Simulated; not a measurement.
# HfWC2 (R-3m): further runs

One crystal, HfWC2, is run at these levels: PBEsol; tasks: elastic constants, density of states.

Program: an electronic-structure code. These are calculated values, not measurements. Logs are shortened: lines on timing, memory, paths and dates and some standing lists are left out, and cuts for length are marked.

## (1) The structure

It takes space group R-3m (No. 166, trigonal). Conventional cell: a = 3.176 Å, b = 3.176 Å, c = 15.639 Å, α = 90.00°, β = 90.00°, γ = 120.00°. Around W (site symmetry -3m) lie 6 C at 2.21 Å. Hf (site symmetry -3m) is surrounded by 6 C at 2.29 Å. Around C (site symmetry 3m) lie 3 W at 2.21 Å and 3 Hf at 2.29 Å.

The cell comes from a database or a generator and needn't be the stable form of this composition.

## (2) Elastic constants, PBEsol

File input.yaml:

```yaml
crystal:
  lattice:
    - [1.5880790282, 0.9168778544, 5.2130717811]
    - [-1.5880790282, 0.9168778544, 5.2130717811]
    - [0.0, -1.8337557088, 5.2130717811]
  atoms:
    - { symbol: W, position: [0.5, 0.5, 0.5] }
    - { symbol: Hf, position: [0.0, 0.0, 0.0] }
    - { symbol: C, position: [0.754248, 0.754248, 0.754248] }
    - { symbol: C, position: [0.245752, 0.245752, 0.245752] }
hamiltonian:
  xc: pbesol
  pseudopotentials: { kind: paw }
kpoints:
  mp_grid: { grid: [8, 8, 8] }
scf:
  occupations: { method: fermi_dirac, width: 0.05 }
output:
  forces: true
  stress: true
elastic:
  mode: relaxed_ion
  stencil: two_point
```

Potentials or basis: built-in PAW.

Command:

```
dft run input.yaml --threads 2 --pin off --max-ram 5632MiB --backend cpu --events-out ev --progress --plain --runs-dir out
```

What it wrote:

```text
Warning: RAYON_NUM_THREADS=2 ignored (pool sized by the plan → 2); use --threads N
Engine: dft, x86_64-unknown-linux-gnu
Pseudopotentials: kind: paw
Pseudopotential: W, paw, valence charge 14, recommended cutoff 420 eV (normal), W.paw
Pseudopotential: Hf, paw, valence charge 26, recommended cutoff 420 eV (normal), Hf.paw
Pseudopotential: C, paw, valence charge 4, recommended cutoff 420 eV (normal), C.paw
Functional definition: PBEsol
  exchange = pbesol_x
  correlation = pbesol_c
Crystal: 4 atoms, lattice volume = 45.544 Å³
Basis set: ecut = 420 eV, 893 PW (Γ), exchange–correlation on 80×80×80 points (8 copies of the dense FFT grid, shifted against one another)
Bands: 29, of which v1, the nominal top of the filled ones, is band 24 counted from 1 (23 counted from 0)
Symmetry: 12 space group operations
Space group: R-3m (ITA 166), of the structure as read, at distance tolerance 3.6e-5 Å
k-points: 65 of 512
Non-local potential: W, projectors of the file, l = 0: 3, l = 1: 2, l = 2: 2, l = 3: 1
Non-local potential: Hf, projectors of the file, l = 0: 3, l = 1: 2, l = 2: 2, l = 3: 3
Non-local potential: C, projectors of the file, l = 0: 2, l = 1: 2, l = 2: 1
PAW form: soft (Blöchl's): semilocal exchange-correlation on the pseudo side does not see the compensation charge
PAW frozen core: W, regenerated for the run's functional, and the local potential with it (the file was generated under x = pbe(κ = 0.804, μ = 0.2195149727645171), c = pbe(β = 0.06672455060314922))
PAW frozen core: Hf, regenerated for the run's functional, and the local potential with it (the file was generated under x = pbe(κ = 0.804, μ = 0.2195149727645171), c = pbe(β = 0.06672455060314922))
PAW frozen core: C, regenerated for the run's functional, and the local potential with it (the file was generated under x = pbe(κ = 0.804, μ = 0.2195149727645171), c = pbe(β = 0.06672455060314922))
PAW one-centre angular grid: W, 590 points (default); XC on 64 Gauss nodes
PAW one-centre angular grid: Hf, 590 points (default); XC on 64 Gauss nodes
PAW one-centre angular grid: C, 110 points (default); XC on 64 Gauss nodes
Initial density: superposition of atomic densities (neutral atoms: chi_scale 0, normalization atom), corrected by the library's trained network
Initial wavefunctions: pseudopotential atomic-orbital guess
Functional: x = pbesol(κ = 0.804, μ = 0.12345679012345678), c = pbesol(β = 0.046)
SCF iter   1: F=—  HF=-26349.974456 eV  |F-HF|=—  |Δ(HF+E_count)|=         —  Δρ=8.32e-3  dr2=3.76e-2  ethr=1.77e-3  ⟨swp⟩=5.6  Hψ=8107  notcnv=0
preconditioner: auto → Kerker (q_TF=auto, 2.752 Å⁻¹)  [metal: Δε(μ)=0.044 eV  Ē_g=14.473 eV  σ=0.050 eV  W_gap=0.22  n_scr=16 (ndim 8)  ℏωp=33.9 eV  f_vac=0.000  D(μ)=1.23/eV (n_scr^D=2)]
SCF iter   2: F=—  HF=-26349.967122 eV  |F-HF|=—  |Δ(HF+E_count)|=   7.33e-3  Δρ=3.12e-3  dr2=3.09e-3  ethr=7.83e-5  ⟨swp⟩=1.5  Hψ=2463  notcnv=0  defer=1
SCF iter   3: F=—  HF=-26349.966289 eV  |F-HF|=—  |Δ(HF+E_count)|=   8.32e-4  Δρ=1.35e-3  dr2=6.44e-4  ethr=6.43e-6  ⟨swp⟩=2.5  Hψ=3390  notcnv=0  defer=1
SCF iter   4: F=—  HF=-26349.966131 eV  |F-HF|=—  |Δ(HF+E_count)|=   1.59e-4  Δρ=4.79e-4  dr2=7.31e-5  ethr=1.34e-6  ⟨swp⟩=2.0  Hψ=3377  notcnv=0  defer=1
SCF iter   5: F=—  HF=-26349.966082 eV  |F-HF|=—  |Δ(HF+E_count)|=   4.85e-5  Δρ=1.51e-4  dr2=6.54e-6  ethr=1.52e-7  ⟨swp⟩=2.0  Hψ=2912  notcnv=0  defer=1
SCF iter   6: F=—  HF=-26349.966078 eV  |F-HF|=—  |Δ(HF+E_count)|=   4.15e-6  Δρ=3.31e-5  dr2=5.62e-7  ethr=1.36e-8  ⟨swp⟩=2.0  Hψ=3371  notcnv=0  defer=1
SCF iter   7: F=—  HF=-26349.966078 eV  |F-HF|=—  |Δ(HF+E_count)|=   3.72e-7  Δρ=8.22e-6  dr2=3.33e-8  ethr=1.17e-9  ⟨swp⟩=2.0  Hψ=3387  notcnv=0  defer=1
SCF iter   8: F=—  HF=-26349.966078 eV  |F-HF|=—  |Δ(HF+E_count)|=   1.34e-8  Δρ=2.39e-6  dr2=2.57e-9  ethr=6.93e-11  ⟨swp⟩=2.0  Hψ=3378  notcnv=0  defer=1
SCF iter   9: F=—  HF=-26349.966078 eV  |F-HF|=—  |Δ(HF+E_count)|=   1.18e-9  Δρ=5.66e-7  dr2=1.21e-10  ethr=5.35e-12  ⟨swp⟩=2.0  Hψ=2955  notcnv=0  defer=1
SCF iter  10: F=—  HF=-26349.966078 eV  |F-HF|=—  |Δ(HF+E_count)|=  1.09e-11  Δρ=1.08e-7  dr2=4.32e-12  ethr=2.53e-13 (applied; sched 1.00e-12)  ⟨swp⟩=2.0  Hψ=3383  notcnv=0  defer=3
SCF iter  11: F=—  HF=-26349.966078 eV  |F-HF|=—  |Δ(HF+E_count)|=  7.28e-12  Δρ=2.39e-8  dr2=3.17e-13  ethr=8.99e-15 (applied; sched 1.00e-12)  ⟨swp⟩=2.0  Hψ=3365  notcnv=0  defer=3
SCF iter  12: F=-26349.966078 eV  HF=-26349.966078 eV  |F-HF|=1.09e-11  |Δ(HF+E_count)|=    0.00e0  Δρ=4.89e-9  dr2=6.52e-15  ethr=1.00e-12  ⟨swp⟩=4.4  Hψ=6835  notcnv=0
SCF 1 converged in 12 iterations: F = -26349.966078 eV  dr2 = 6.52e-15
relax step   1: F+E_penalty+E_count = -26349.96607821 eV  Δ(F+E_penalty+E_count) = +0.000e0 eV  max|allowed force component| = 8.792e-2 eV/Å  Δτ_max = 0.0000 Å  (12 SCF iters, accepted)
Initial density: handed on by an earlier stage of this run
[... 265 lines left out ...]
SCF iter   2: F=—  HF=-26349.966337 eV  |F-HF|=—  |Δ(HF+E_count)|=   2.05e-6  Δρ=4.36e-8  dr2=2.17e-13  ethr=1.87e-15 (applied; sched 1.00e-12)  ⟨swp⟩=3.0  Hψ=11036  notcnv=0
SCF iter   3: F=-26349.966337 eV  HF=-26349.966337 eV  |F-HF|=0.00e0  |Δ(HF+E_count)|=  3.64e-12  Δρ=3.00e-8  dr2=8.79e-14  ethr=1.00e-12  ⟨swp⟩=4.0  Hψ=15105  notcnv=0
SCF 26 converged in 3 iterations: F = -26349.966337 eV  dr2 = 8.79e-14
SCF converged after 5 iterations
Free energy (F): -26349.966468 eV
Harris-Foulkes:  -26349.966468 eV  (|F-HF|=1.09e-11)
Internal energy: -26349.956404 eV  (E = F + TS)
E sigma→0 (E₀):  -26349.961436 eV
Entropy (-TS):   -0.010064 eV (-2.516 meV/atom)
Fermi energy:    21.392771 eV
--- Per-component energies (eV) ---
  E_band       = 61.374012
  E_kinetic    = 1051.857986
  E_local      = -6021.149591  (includes V_loc(G=0)·N_el)
  E_nonlocal   = -1182.836300
  E_hartree    = 2779.868658
  E_xc         = -660.087256
  E_vxc        = -625.703835  (∫ρ·V_xc dr)
  E_paw        = -15433.264919  (= ΣΔE_a)
  E_vpaw       = 1279.468498  (= ΣTr[D̂ρ^β])
  E_aug_tail   = -0.000048  (compensation charges beyond the density's cutoff)
  E_ewald      = -6885.860019
  E_core_change = 1.515085  (= ΣΔE_core)
  E_smearing   = -0.010064  (= −TS)
  E_closure    = 0.000000  (closes the sum)
  Σ components = -26349.966468   (vs F -26349.966468, Δ=0.00e0)
--- Forces (eV/Å), atoms counted from 1 ---
  atom   1  W      0.00000000    -0.00000000     0.00000000
  atom   2  Hf     0.00000000     0.00000000     0.00000000
  atom   3  C      0.00000000    -0.00000000    -0.00003162
  atom   4  C     -0.00000000    -0.00000000     0.00003162
  max |Σ_I F_I| component: 8.10e-18 eV/Å
--- Stress (GPa, compression-positive) ---
       -8.465653       0.000000      -0.000000
        0.000000      -8.465653       0.000000
       -0.000000       0.000000      -8.478703
  P = ⅓ Tr σ = -8.4700 GPa (-84.700 kbar)
--- Band table (eV; the first three rows and the last of 65) ---
  k-point 0: bands = ["-53.6017", "-40.5695", "-17.7890", "-17.7430", "-17.7430", "-9.4951", "-9.0097", "-9.0097", "6.9774", "9.3886", "9.4855", "9.4928", "9.4928", "9.5260", "9.5260", "9.5830", "11.4395", "13.1067", "16.0539", "16.0539", "20.0349", "20.0349", "20.2510", "21.1678", "21.1841", "21.1841", "22.3678", "22.3678", "24.8080"]
  k-point 1: bands = ["-53.5991", "-40.5632", "-17.7955", "-17.7794", "-17.7553", "-9.4777", "-9.1206", "-9.0339", "7.3552", "9.3942", "9.4905", "9.4934", "9.4982", "9.5193", "9.5244", "9.5720", "11.1035", "13.5689", "16.2337", "16.2674", "18.6909", "19.3469", "19.4193", "20.2469", "21.6136", "21.9994", "23.1202", "23.7340", "24.7969"]
  k-point 2: bands = ["-53.5928", "-40.5479", "-17.9201", "-17.7846", "-17.7563", "-9.4360", "-9.3784", "-9.0918", "8.3209", "9.4030", "9.5015", "9.5058", "9.5090", "9.5162", "9.5215", "9.5485", "10.5811", "14.5242", "16.3302", "16.5677", "16.7454", "18.2517", "18.5304", "20.3059", "22.2115", "22.9189", "23.3159", "24.2449", "25.0816"]
  k-point 64: bands = ["-53.6016", "-40.5697", "-17.7822", "-17.7430", "-17.7430", "-9.5242", "-9.0102", "-9.0102", "8.1437", "8.9963", "9.4749", "9.4857", "9.4889", "9.4889", "9.5242", "9.5242", "9.5830", "16.1355", "16.7256", "16.7256", "16.9123", "18.5238", "18.5238", "20.7511", "20.7511", "22.3141", "22.9837", "23.4455", "23.4455"]
--- Elastic constants: 3 strain directions × 2 members + reference (group order 12) ---
  dense FFT box of the reference and of every strained cell: 40×40×40
  strains applied: 11, 33, 23; error gains: componentwise 1.00 (the most a stress slope's error grows in a printed constant), spectral 1.41 (1 for all six strains in a standard setting)
  reference relaxed by the batch: 3 steps; max|allowed force component| 8.79e-2 eV/Å at the deck's positions, 3.16e-5 at the last accepted step, 3.16e-5 by the solve of record
  largest displacement 4.4e-3 Å; the constants are those of the deck's cell at these positions:
  atoms:
    - { symbol: W, position: [0.5000000000000001, 0.5000000000000001, 0.5000000000000001] }
    - { symbol: Hf, position: [2.773034704583152e-20, 2.773034704583152e-20, 2.773034704583152e-20] }
    - { symbol: C, position: [0.7545320818463567, 0.7545320818463567, 0.7545320818463567] }
    - { symbol: C, position: [0.24546791815364363, 0.24546791815364363, 0.24546791815364363] }
  C = ∂σ_k/∂η_j (tension-positive GPa; Voigt order 11 22 33 23 13 12):
       545.621    144.516    163.109     38.672     -0.000      0.000
       144.516    545.621    163.109    -38.672     -0.000     -0.000
       162.990    162.990    530.924     -0.000     -0.000     -0.000
        38.692    -38.692      0.000    227.930     -0.000     -0.000
        -0.000      0.000      0.000     -0.000    227.930     38.692
         0.000      0.000     -0.000      0.000     38.672    200.553
  reference stress σ⁰ (GPa):      8.466      8.466      8.479     -0.000      0.000     -0.000
  C* (energy form; C + prestress term) asymmetry max|C*_kj − C*_jk| = 1.061e-1 GPa — a small one proves nothing (zero by symmetry where the batch's group is 432, −43m or m−3m); a large one is finite-difference/SCF noise where every solve meets its electron count
  moduli (Voigt/Reuss/Hill, GPa): K = 284.82/284.82/284.82   G = 208.05/201.31/204.68   E = 495.38   ν = 0.210
  mechanically stable: yes (min eigenvalue of sym C = 173.21 GPa)
  the stresses are not corrected for the forces that the relaxations left standing (`elastic.f_tol`)
  strain η (Voigt 11):  stress-route row diagonal C_11 = 545.62 GPa, energy-path curvature d²(F+E_count+ΔE)/dδ²/Ω₀ = 546.11 GPa
         δ    σ_11 (GPa)             F (eV)   n_scf  n_hpsi   n_pw
    -2.000e-3       7.3664      -26349.9709568       3   50800    901   relax 4 steps, max|allowed force component| 2.12e-5 eV/Å
     2.000e-3       9.5489      -26349.9613593       3   50807    908   relax 3 steps, max|allowed force component| 2.66e-7 eV/Å
  strain η (Voigt 33):  stress-route row diagonal C_33 = 530.92 GPa, energy-path curvature d²(F+E_count+ΔE)/dδ²/Ω₀ = 530.74 GPa
         δ    σ_33 (GPa)             F (eV)   n_scf  n_hpsi   n_pw
    -2.000e-3       7.4115      -26349.9709683       3   21928    906   relax 2 steps, max|allowed force component| 8.40e-6 eV/Å
     2.000e-3       9.5352      -26349.9613374       3   21911    909   relax 3 steps, max|allowed force component| 4.10e-8 eV/Å
  strain η (Voigt 23):  stress-route row diagonal C_44 = 227.93 GPa, energy-path curvature d²(F+E_count+ΔE)/dδ²/Ω₀ = 223.60 GPa
         δ    σ_23 (GPa)             F (eV)   n_scf  n_hpsi   n_pw
    -2.000e-3      -0.4552      -26349.9663450       3   50770    908   relax 2 steps, max|allowed force component| 3.28e-5 eV/Å
     2.000e-3       0.4565      -26349.9663368       3   50860    907   relax 2 steps, max|allowed force component| 3.08e-5 eV/Å
```

Wall time 57 s (2 threads of Intel Xeon 6975P-C (Granite Rapids), shared host); peak memory 0.56 GiB.

Results:

```
Free energy            : -26349.9665 eV
Pressure               : -8.5 GPa
Band gap on the k mesh : none (metal or under the smearing width)
Voigt bulk modulus     : 285 GPa
```

Elastic tensor in Voigt notation (GPa, in the Cartesian axes of the cell as first typed):
```
546 145 163  39   0   0
145 546 163 -39   0   0
163 163 531   0   0   0
 39 -39   0 228   0   0
  0   0   0   0 228  39
  0   0   0   0  39 201
```

Caveat: the cell is more than 3 GPa from zero pressure, which shifts response properties; elastic constants of metals need much finer meshes, so these are rough; the PAW data sets come from PBE, with cores solved anew for the run's functional, which leaves a small shift of forces and pressure. Spin-orbit coupling is left out, which matters for the levels of Hf, W.

## (3) Density of states, PBEsol

input.yaml: that of step 2 with these lines changed.

```diff
@@ -17,2 +17,3 @@
   occupations: { method: fermi_dirac, width: 0.05 }
+  n_extra_bands: 10
 output:
@@ -20,4 +21,3 @@
   stress: true
-elastic:
-  mode: relaxed_ion
-  stencil: two_point
+  eigenvalues: true
+  dos: { projected: false, de: 0.05, nscf_kmesh: { grid: [12, 12, 12] } }
```

Potentials or basis: built-in PAW.

Command:

```
dft run input.yaml --threads 2 --pin off --max-ram 5632MiB --backend cpu --events-out ev --progress --plain --runs-dir out
```

Wall time 3.6 s (2 threads of Intel Xeon 6975P-C (Granite Rapids), shared host); peak memory 0.44 GiB.

Results (log left out):

- Free energy: -26349.9661 eV
- Pressure: -8.5 GPa
- Largest force: 0.088 eV/Å
- Band gap on the k mesh: none (metal or under the smearing width)
- Density of states at the Fermi level: 1.16 states/eV per cell

Forces in eV/Å, atoms in the order of the input:
```
W    0.000  0.000  0.000
Hf   0.000  0.000  0.000
C    0.000  0.000  0.088
C    0.000  0.000 -0.088
```

Levels at points of the mesh, in eV from the Fermi level:
```csv
k point,band 21,band 22,band 23,band 24,band 25,band 26,band 27,band 28
"(0.00, 0.00, 0.00)",-1.36,-1.36,-1.14,-0.22,-0.20,-0.20,0.97,0.97
"(0.00, 0.00, -0.50)",-4.54,-4.28,-3.29,-0.68,0.36,1.55,2.22,5.42
"(0.00, -0.50, -0.50)",-4.31,-4.03,-1.52,-1.47,1.43,2.04,2.99,3.23
"(-0.50, -0.50, -0.50)",-4.49,-2.88,-2.88,-0.64,-0.64,0.90,1.62,2.06
```

States per cell in windows of 0.5 eV (zero at the Fermi level; states under -8 eV left out):
```tsv
from (eV)	total
-8.0	0.19
-7.5	0.39
-7.0	0.87
-6.5	0.63
-6.0	0.82
-5.5	1.39
-5.0	2.30
-4.5	2.25
-4.0	1.11
-3.5	0.86
-3.0	0.66
-2.5	0.38
-2.0	0.27
-1.5	0.57
-1.0	0.69
-0.5	0.56
0.0	0.59
0.5	0.71
1.0	1.25
1.5	1.64
2.0	1.03
2.5	0.86
3.0	1.26
3.5	1.12
4.0	1.19
4.5	1.22
5.0	1.25
5.5	0.92
6.0	0.86
6.5	0.82
7.0	1.00
7.5	0.67
```

Caveat: the PAW data sets come from PBE, with cores solved anew for the run's functional, which leaves a small shift of forces and pressure; the density of states is complete only up to the lowest level of the last band computed. Spin-orbit coupling is left out, which matters for the levels of Hf, W.
